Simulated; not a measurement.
PrAl: single point with PBE

The system is PrAl.

```
CELL_PARAMETERS angstrom
3.75961 0.00000 0.00000
0.00000 3.75961 0.00000
0.00000 0.00000 3.75961
ATOMIC_POSITIONS crystal
Pr 0.50170 0.49683 0.50415
Al 0.99023 0.99972 0.99107
```

The cell comes from a database or a generator and needn't be the stable form of this composition.

The cell isn't the ideal one: atoms moved at random, drawn with an rms of 0.05 Å.

```
Program             : unnamed code
Task                : single point
Functional          : PBE
Potentials or basis : built-in PAW
Cutoff              : 420 eV (not typed: the program's choice for these potentials)
k mesh              : 7 × 7 × 7
Occupations         : fermi-dirac, width 0.05 eV
Spin                : collinear spin, ferromagnetic start
Starting moments    : [2.0, 0.0] μB
```

- Pressure: -1.8 GPa
- Band gap on the k mesh: none (metal or under the smearing width)
- Net moment: 2.31 μB per cell
- Absolute moment: 2.31 μB per cell
- Site moments: Pr +2.15; Al +0.02 μB

Stress tensor (GPa, compression positive):
```
-1.74  0.04  0.05
 0.04 -1.73 -0.01
 0.05 -0.01 -2.08
```

Levels at points of the mesh, in eV from the Fermi level:
Spin up:
```csv
k point,band 7,band 8,band 9,band 10,band 11,band 12
"(0.00, 0.00, 0.00)",-0.65,-0.14,-0.09,0.05,0.42,0.52
```
Spin down:
```csv
k point,band 5,band 6,band 7,band 8,band 9,band 10
"(0.00, 0.00, 0.00)",-6.53,-0.36,-0.27,1.21,1.43,1.45
```

It took 49 s on 2 threads of Intel(R) Xeon(R) Processor @ 2.70GHz, on a shared host, peak memory 0.59 GiB.

Caveat: the magnetic or orbital state may not be the lowest; spin-orbit coupling is left out, which moves the levels of the heavy elements; without U or exact exchange the f levels are misplaced, which can shift volumes. The state reached can hang on the start; a lower one may exist.
